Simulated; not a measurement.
# LiAuF6: a trial structure relaxed

Where does LiAuF6 go from the start given, structure listed in a database for this formula (R-3, No. 148)?

Computed with an electronic-structure code (DFT r2SCAN, scalar-relativistic, plane waves, PAW, unless a step's input says otherwise).

1 further run of the same task is left out (it didn't finish).

## Step 1: The system as given

The structure is trigonal, space group R-3 (No. 148). The conventional cell has a = 4.938 Å, b = 4.938 Å, c = 13.559 Å, α = 90.00°, β = 90.00°, γ = 120.00°. Li (site symmetry -3) has 6 F at 2.00 Å as nearest neighbours. Around Au (site symmetry -3) lie 6 F at 1.92 Å. F (site symmetry 1) is surrounded by 1 Au at 1.92 Å and 1 Li at 2.00 Å.

Coordinates:

```
Li Au F
1.0
     2.46899    1.42547    4.51964
    -2.46899    1.42547    4.51964
     0.00000   -2.85094    4.51964
Li Au F
1 1 6
Direct
  0.50000 0.50000 0.50000
  0.00000 0.00000 0.00000
  0.75849 0.39051 0.09765
  0.09765 0.75849 0.39051
  0.39051 0.09765 0.75849
  0.24151 0.60949 0.90235
  0.90235 0.24151 0.60949
  0.60949 0.90235 0.24151
```

## Step 2: Probe: one point at the start

The input, input.yaml:

```yaml
crystal:
  lattice:
    - [2.4689904051, 1.425472275, 4.5196389735]
    - [-2.4689904051, 1.425472275, 4.5196389735]
    - [0.0, -2.85094455, 4.5196389735]
  atoms:
    - { symbol: Li, position: [0.5, 0.5, 0.5] }
    - { symbol: Au, position: [0.0, 0.0, 0.0] }
    - { symbol: F, position: [0.75849136, 0.39050833, 0.09764537] }
    - { symbol: F, position: [0.09764537, 0.75849136, 0.39050833] }
    - { symbol: F, position: [0.39050833, 0.09764537, 0.75849136] }
    - { symbol: F, position: [0.24150864, 0.60949167, 0.90235463] }
    - { symbol: F, position: [0.90235463, 0.24150864, 0.60949167] }
    - { symbol: F, position: [0.60949167, 0.90235463, 0.24150864] }
basis:
  ecutwfc: 500
kpoints:
  mp_grid: { grid: [6, 6, 6] }
hamiltonian:
  xc: r2scan
scf:
  occupations: { method: gaussian, width: 0.1 }
  lower_state_search: "off"
output:
  forces: true
  stress: true
  eigenvalues: true
```

On the command line:

```
> dft run input.yaml --threads 1 --pin off --max-ram 2560MiB --backend cpu --events-out ev --progress --plain --runs-dir out
```

Output:

```text
[... 39 lines left out ...]
SCF 1 converged in 7 iterations: F = -18222.854776 eV  dr2 = 7.54e-9
SCF converged after 7 iterations
Free energy (F): -18222.854776 eV
Harris-Foulkes:  -18222.854776 eV  (|F-HF|=2.38e-9)
Internal energy: -18222.854776 eV  (E = F + TS)
E sigma→0 (E₀):  -18222.854776 eV
Fermi energy:    3.043309 eV
--- Per-component energies (eV) ---
  E_band       = -935.285718
  E_kinetic    = 1856.918370
  E_local      = -6882.770619  (includes V_loc(G=0)·N_el)
  E_nonlocal   = 476.650657
  E_hartree    = 2673.357716
  E_xc         = -698.833688
  E_vxc        = -1011.056121  (∫ρ·V_xc dr)
  E_paw        = -10962.699699  (= ΣΔE_a)
  E_vpaw       = -794.257543  (= ΣTr[D̂ρ^β])
  E_aug_tail   = 0.007288  (compensation charges beyond the density's cutoff)
  E_vtau       = 72.502276  (kinetic-family band-sum trace: ∫τ·v_τ [+ j·A + Jᵃ·Aᵃ] dr)
  E_ewald      = -4685.120128
  E_core_change = -0.364673  (= ΣΔE_core)
  E_smearing   = -0.000000  (= −TS)
  E_closure    = -0.000000  (closes the sum)
  Σ components = -18222.854776   (vs F -18222.854776, Δ=0.00e0)
--- Forces (eV/Å), atoms counted from 1 ---
  atom   1  Li    -0.00000000     0.00000000     0.00000000
  atom   2  Au     0.00000000     0.00000000     0.00000000
  atom   3  F      0.19906839     0.03723040    -0.15742460
  atom   4  F     -0.13177667     0.15378308    -0.15742460
  atom   5  F     -0.06729172    -0.19101348    -0.15742460
  atom   6  F     -0.19906839    -0.03723040     0.15742460
  atom   7  F      0.13177667    -0.15378308     0.15742460
  atom   8  F      0.06729172     0.19101348     0.15742460
  max |Σ_I F_I| component: 8.33e-17 eV/Å
--- Stress (GPa, compression-positive) ---
       -0.832955      -0.000002       0.000000
        0.000002      -0.832955      -0.000000
        0.000000      -0.000000      -0.767961
  P = ⅓ Tr σ = -0.8113 GPa (-8.113 kbar)
--- Band table (eV; the first three rows and the last of 40) ---
  k-point 0: bands = ["-107.2929", "-57.9718", "-57.9545", "-57.9545", "-40.6723", "-21.0764", "-20.4673", "-20.4673", "-20.2205", "-20.1485", "-20.1485", "-4.8042", "-4.8042", "-4.0320", "-3.8398", "-3.8398", "-3.4606", "-1.8826", "-1.8826", "-1.4847", "-0.4398", "0.0660", "0.3572", "0.3572", "0.5656", "0.5656", "0.6503", "0.6562", "0.6562", "0.9449", "1.2765", "1.2765", "4.5640", "4.5640", "9.7732", "15.7606", "16.7396", "17.5368", "17.5368"]
  k-point 1: bands = ["-107.2929", "-57.9718", "-57.9545", "-57.9545", "-40.6723", "-21.0294", "-20.4851", "-20.4743", "-20.2157", "-20.1821", "-20.1471", "-4.8458", "-4.8153", "-3.9753", "-3.8841", "-3.8147", "-3.4608", "-1.8813", "-1.6973", "-1.4434", "-0.3384", "0.0131", "0.1796", "0.2915", "0.3763", "0.4499", "0.6216", "0.6373", "0.7164", "1.1262", "1.2346", "1.3737", "4.5082", "4.5441", "10.1427", "15.8334", "16.1591", "17.1228", "17.4448"]
  k-point 2: bands = ["-107.2929", "-57.9718", "-57.9546", "-57.9545", "-40.6722", "-20.9157", "-20.5141", "-20.4842", "-20.3145", "-20.1749", "-20.1406", "-4.9295", "-4.8543", "-3.9807", "-3.8496", "-3.7090", "-3.3828", "-1.9353", "-1.5285", "-1.2481", "-0.3799", "-0.1825", "0.0225", "0.2543", "0.3319", "0.4984", "0.5662", "0.6156", "0.6220", "1.0407", "1.2467", "1.5920", "4.3846", "4.5167", "11.0390", "14.7072", "16.4906", "16.5687", "17.1334"]
  k-point 39: bands = ["-107.2929", "-57.9718", "-57.9545", "-57.9545", "-40.6722", "-20.8776", "-20.4815", "-20.4815", "-20.4448", "-20.1329", "-20.1329", "-4.9725", "-4.9725", "-3.8701", "-3.7440", "-3.7440", "-3.1795", "-1.5923", "-1.4202", "-1.4202", "-0.5770", "-0.1714", "-0.0119", "-0.0119", "0.1127", "0.5219", "0.5219", "0.5595", "0.5595", "1.2780", "1.4486", "1.4486", "4.3925", "4.3925", "11.2687", "13.5926", "16.8236", "17.6673", "17.6673"]
```

Wall time 18 s (1 thread of Arm Neoverse V2, shared host); peak memory 0.7 GiB.

Read-out: pressure -0.8 GPa, largest force 0.26 eV/Å, gap on this mesh 2.54 eV.

(Continued in part 2 of 2.)
